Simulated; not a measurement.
# C: energy landscapes, part 3 of 3

The task, for C: freeze in mode 1 at growing amplitude and freeze in mode 8 at growing amplitude.

DFT r2SCAN, scalar-relativistic, plane waves, PAW. Earlier steps stand in the parts before.

**14. x = -0.120 Å**

File input.yaml:

```yaml
crystal:
  lattice:
    - [4.8242129655, 0.0, 0.0]
    - [-2.4121064828, 4.1778909814, 0.0]
    - [0.0, 0.0, 4.1546454513]
  atoms:
    - { symbol: C, position: [0.6730973832, 0.34646658, 0.183939338] }
    - { symbol: C, position: [0.3397640499, 0.6797999134, 0.183939338] }
    - { symbol: C, position: [0.6730973832, 0.34646658, 0.816060662] }
    - { symbol: C, position: [0.3397640499, 0.6797999134, 0.816060662] }
    - { symbol: C, position: [0.4725399555, 0.4798978523, 0.3407291585] }
    - { symbol: C, position: [1.0070595055, 0.479418252, 0.3407291585] }
    - { symbol: C, position: [0.5075391058, 0.0144174023, 0.3407291585] }
    - { symbol: C, position: [0.4725399555, 0.4798978523, 0.6592708415] }
    - { symbol: C, position: [0.5075391058, 0.0144174023, 0.6592708415] }
    - { symbol: C, position: [1.0070595055, 0.479418252, 0.6592708415] }
basis:
  ecutwfc: 500
kpoints:
  mp_grid: { grid: [12, 12, 10] }
hamiltonian:
  xc: r2scan
scf:
  occupations: { method: gaussian, width: 0.15 }
output:
  forces: true
  stress: true
  eigenvalues: true
```

On the command line:

```console
$ dft run input.yaml --threads 2 --pin off --max-ram 5120MiB --backend cpu --events-out ev --progress --plain --runs-dir out
```

Log, cut to the lines that bear on the results:

```text
Warning: RAYON_NUM_THREADS=2 ignored (pool sized by the plan → 2); use --threads N
[...]
Pseudopotentials: kind: paw
Pseudopotential: C, paw, valence charge 4, recommended cutoff 500 eV (meta_gga), C.paw
Functional definition: r2SCAN
[...]
Crystal: 10 atoms, lattice volume = 83.737 Å³
Basis set: ecut = 500 eV, 2145 PW (Γ), exchange–correlation on 144×144×128 points (64 copies of the dense FFT grid, shifted against one another)
[...]
  atom   5  C      1.71656505     1.66859340    -0.44011925
  atom   6  C     -1.71025116     1.70868800    -0.44710982
  atom   7  C     -0.03218979    -1.21012542    -0.16992968
  atom   8  C      1.71656505     1.66859340     0.44011925
[...]
--- Stress (GPa, compression-positive) ---
        1.209830       0.053898       0.000000
        0.053898      -3.191587       0.000000
        0.000000       0.000000       0.619155
  P = ⅓ Tr σ = -0.4542 GPa (-4.542 kbar)
--- Band table (eV; the first three rows and the last of 444) ---
[...]
```

It took 2.1 min on 2 threads of Arm Neoverse V2, shared host; peak memory 1.3 GiB.

**15. At x = 0.090 Å**

File input.yaml:

```yaml
crystal:
  lattice:
    - [4.8242129655, 0.0, 0.0]
    - [-2.4121064828, 4.1778909814, 0.0]
    - [0.0, 0.0, 4.1546454513]
  atoms:
    - { symbol: C, position: [0.6618436292, 0.3234833983, 0.183939338] }
    - { symbol: C, position: [0.3285102959, 0.6568167316, 0.183939338] }
    - { symbol: C, position: [0.6618436292, 0.3234833983, 0.816060662] }
    - { symbol: C, position: [0.3285102959, 0.6568167316, 0.816060662] }
    - { symbol: C, position: [0.5205950334, 0.5150766108, 0.3407291585] }
    - { symbol: C, position: [0.9947053708, 0.515436311, 0.3407291585] }
    - { symbol: C, position: [0.4943456707, -0.0108130517, 0.3407291585] }
    - { symbol: C, position: [0.5205950334, 0.5150766108, 0.6592708415] }
    - { symbol: C, position: [0.4943456707, -0.0108130517, 0.6592708415] }
    - { symbol: C, position: [0.9947053708, 0.515436311, 0.6592708415] }
basis:
  ecutwfc: 500
kpoints:
  mp_grid: { grid: [12, 12, 10] }
hamiltonian:
  xc: r2scan
scf:
  occupations: { method: gaussian, width: 0.15 }
output:
  forces: true
  stress: true
  eigenvalues: true
```

On the command line:

```console
$ dft run input.yaml --threads 2 --pin off --max-ram 5120MiB --backend cpu --events-out ev --progress --plain --runs-dir out
```

Log, cut to the lines that bear on the results:

```text
Warning: RAYON_NUM_THREADS=2 ignored (pool sized by the plan → 2); use --threads N
[...]
[... 3 set-up lines as earlier in the session ...]
[...]
Crystal: 10 atoms, lattice volume = 83.737 Å³
Basis set: ecut = 500 eV, 2145 PW (Γ), exchange–correlation on 144×144×128 points (64 copies of the dense FFT grid, shifted against one another)
[...]
  atom   5  C     -1.27467788    -1.25343951    -0.25334377
  atom   6  C      1.27016872    -1.28348153    -0.25743327
  atom   7  C      0.02401312     0.90425222    -0.10120243
  atom   8  C     -1.27467788    -1.25343951     0.25334377
[...]
--- Stress (GPa, compression-positive) ---
        0.699166       0.030686       0.000000
        0.030686      -1.839662       0.000000
        0.000000       0.000000       0.367377
  P = ⅓ Tr σ = -0.2577 GPa (-2.577 kbar)
--- Band table (eV; the first three rows and the last of 444) ---
[...]
```

Run time: 2.1 min. Hardware: 2 threads of Arm Neoverse V2, shared host; peak memory 1.3 GiB.

**16. x = -0.060 Å**

File input.yaml:

```yaml
crystal:
  lattice:
    - [4.8242129655, 0.0, 0.0]
    - [-2.4121064828, 4.1778909814, 0.0]
    - [0.0, 0.0, 4.1546454513]
  atoms:
    - { symbol: C, position: [0.669882025, 0.3398999567, 0.183939338] }
    - { symbol: C, position: [0.3365486916, 0.67323329, 0.183939338] }
    - { symbol: C, position: [0.669882025, 0.3398999567, 0.816060662] }
    - { symbol: C, position: [0.3365486916, 0.67323329, 0.816060662] }
    - { symbol: C, position: [0.4862699778, 0.4899489261, 0.3407291585] }
    - { symbol: C, position: [1.0035297528, 0.489709126, 0.3407291585] }
    - { symbol: C, position: [0.5037695529, 0.0072087011, 0.3407291585] }
    - { symbol: C, position: [0.4862699778, 0.4899489261, 0.6592708415] }
    - { symbol: C, position: [0.5037695529, 0.0072087011, 0.6592708415] }
    - { symbol: C, position: [1.0035297528, 0.489709126, 0.6592708415] }
basis:
  ecutwfc: 500
kpoints:
  mp_grid: { grid: [12, 12, 10] }
hamiltonian:
  xc: r2scan
scf:
  occupations: { method: gaussian, width: 0.15 }
output:
  forces: true
  stress: true
  eigenvalues: true
```

On the command line:

```console
$ dft run input.yaml --threads 2 --pin off --max-ram 5120MiB --backend cpu --events-out ev --progress --plain --runs-dir out
```

Log:

```text
Warning: RAYON_NUM_THREADS=2 ignored (pool sized by the plan → 2); use --threads N
[... 9 set-up lines as earlier in the session ...]
Crystal: 10 atoms, lattice volume = 83.737 Å³
Basis set: ecut = 500 eV, 2145 PW (Γ), exchange–correlation on 144×144×128 points (64 copies of the dense FFT grid, shifted against one another)
Bands: 30, of which v1, the nominal top of the filled ones, is band 20 counted from 1 (19 counted from 0)
Symmetry: 2 space group operations
Space group: Pm (ITA 6), of the structure as read, at distance tolerance 4.4e-5 Å
k-points: 444 of 1440 (time reversal used)
[... 7 set-up lines as earlier in the session ...]
SCF iter   1: F=—  HF=-2510.393095 eV  |F-HF|=—  |Δ(HF+E_count)|=         —  Δρ=1.90e-2  dr2=3.93e-1  dr2_τ=1.98e0  ethr=1.77e-3  ⟨swp⟩=5.8  Hψ=63835  notcnv=0  defer=202
preconditioner: auto → Kerker (q_TF=auto, 2.412 Å⁻¹)  [metal: Δε(μ)=0.006 eV  Ē_g=15.811 eV  σ=0.150 eV  W_gap=0.02  n_scr=20 (ndim 8)  ℏωp=25.7 eV  f_vac=0.110  D(μ)=0.35/eV (n_scr^D=0)]
SCF iter   2: F=—  HF=-2510.528808 eV  |F-HF|=—  |Δ(HF+E_count)|=   1.36e-1  Δρ=1.08e-2  dr2=1.20e-1  dr2_τ=3.32e-3  ethr=9.82e-4  ⟨swp⟩=2.6  Hψ=26172  notcnv=0  defer=1618
SCF iter   3: F=—  HF=-2510.505905 eV  |F-HF|=—  |Δ(HF+E_count)|=   2.29e-2  Δρ=2.33e-3  dr2=1.09e-2  dr2_τ=3.37e-4  ethr=3.01e-4  ⟨swp⟩=2.1  Hψ=17523  notcnv=0  defer=1618
SCF iter   4: F=—  HF=-2510.506092 eV  |F-HF|=—  |Δ(HF+E_count)|=   1.87e-4  Δρ=1.02e-3  dr2=2.18e-3  dr2_τ=2.47e-5  ethr=2.71e-5  ⟨swp⟩=2.6  Hψ=19911  notcnv=0  defer=1618
SCF iter   5: F=—  HF=-2510.507068 eV  |F-HF|=—  |Δ(HF+E_count)|=   9.76e-4  Δρ=3.20e-4  dr2=1.85e-4  dr2_τ=3.84e-6  ethr=5.45e-6  ⟨swp⟩=2.6  Hψ=19727  notcnv=0  defer=1618
SCF iter   6: F=—  HF=-2510.507332 eV  |F-HF|=—  |Δ(HF+E_count)|=   2.64e-4  Δρ=9.67e-5  dr2=1.44e-5  dr2_τ=2.82e-7  ethr=4.63e-7  ⟨swp⟩=2.1  Hψ=18978  notcnv=0  defer=1618
SCF iter   7: F=—  HF=-2510.507361 eV  |F-HF|=—  |Δ(HF+E_count)|=   2.98e-5  Δρ=3.02e-5  dr2=1.54e-6  dr2_τ=2.23e-8  ethr=3.59e-8  ⟨swp⟩=2.1  Hψ=21226  notcnv=0  defer=1618
SCF iter   8: F=—  HF=-2510.507362 eV  |F-HF|=—  |Δ(HF+E_count)|=   1.02e-6  Δρ=9.58e-6  dr2=1.71e-7  dr2_τ=2.27e-9  ethr=3.84e-9  ⟨swp⟩=2.1  Hψ=18930  notcnv=0  defer=1618
```

It took 1.9 min on 2 threads of Arm Neoverse V2, shared host.

It was stopped at the time limit.

**17. Results of the scan**

| point | energy above the reference (meV/cell) | pressure (GPa) | largest force (eV/Å) |
| --- | --- | --- | --- |
| x = -0.120 Å | 763.3 | -0.5 | 2.46 |
| x = 0.090 Å | 428.5 | -0.3 | 1.82 |

**18. What came out**

The summary covers parts 1 to 3.

| quantity | value |
| --- | --- |
| harmonic wavenumber of the mode (frozen normal mode, step 3) | 247i cm⁻¹ |
| the same from the force at an amplitude of 0.033 Å (frozen normal mode, step 3) | 242i cm⁻¹ |
| lowest sampled point (frozen normal mode, step 3) | 116.7 meV/cell below the start, at x = 0.195 Å |
| points finished (freezing in a mode, step 13) | 2 |
| costliest of them (freezing in a mode, step 13) | 763.3 meV/cell at x = -0.120 Å |

In words: Frozen normal mode, step 3: the force at the smallest amplitude gives 242i cm⁻¹ against 247i cm⁻¹ from the phonon run, so the curve is close to a parabola there. As the imaginary wavenumber says, the energy falls along the mode, by 116.7 meV/cell at x = 0.195 Å, the lowest sampled point, and is higher at the next one; the true minimum lies between sampled points and is somewhat deeper. Cell and other modes are frozen, so the relaxed gain would be larger. A gap opens on the mesh, up to 0.80 eV. Freezing in a mode, step 13: these few points are not enough to trace the curve.
